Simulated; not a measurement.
# HfRu: the cost of one run

Program: an electronic-structure code. Level of theory: DFT PBE, scalar-relativistic, plane waves, PAW. These are calculated values, not measurements.

## (1) The system as given

The structure is hexagonal, space group P-6m2 (No. 187). The conventional cell has a = 3.219 Å, b = 3.219 Å, c = 5.118 Å, α = 90.00°, β = 90.00°, γ = 120.00°. Around Zr (site symmetry -6m2) lie 6 Hf at 3.16 Å and 6 Zr at 3.22 Å. Hf (site symmetry -6m2) is surrounded by 6 Zr at 3.16 Å and 6 Hf at 3.22 Å.

Structure file:

```
CELL_PARAMETERS angstrom
3.21889 0.00000 0.00000
-1.60944 2.78764 0.00000
0.00000 0.00000 5.11804
ATOMIC_POSITIONS crystal
Zr 0.00000 0.00000 0.00000
Hf 0.33333 0.66667 0.50000
```

It goes back to an entry of the Materials Project, which need not be the stable form.

It is the result of an earlier relaxation at this level (volume 22.96 Å³/atom; gap on the mesh: none (metal)).

## (2) The substitution Zr → Ru

HfRu starts from the relaxed positions of HfZr, with all lengths scaled by 0.942, a guess from tabulated radii.

## (3) Probe: one point at the start (HfRu)

Contents of input.yaml:

```yaml
crystal:
  lattice:
    - [3.0307994824, 0.0, 0.0]
    - [-1.5153997412, 2.6247493455, 0.0]
    - [0.0, 0.0, 4.8189751779]
  atoms:
    - { symbol: Ru, position: [0.0, 0.0, 0.0] }
    - { symbol: Hf, position: [0.3333333333, 0.6666666667, 0.5] }
basis:
  ecutwfc: 420
kpoints:
  mp_grid: { grid: [6, 6, 4] }
hamiltonian:
  xc: pbe
scf:
  occupations: { method: gaussian, width: 0.1 }
output:
  forces: true
  stress: true
  eigenvalues: true
```

What time and memory should one allow on 1 thread of an Arm CPU, shared host?

About 3.5 s, with a peak of 0.31 GiB.
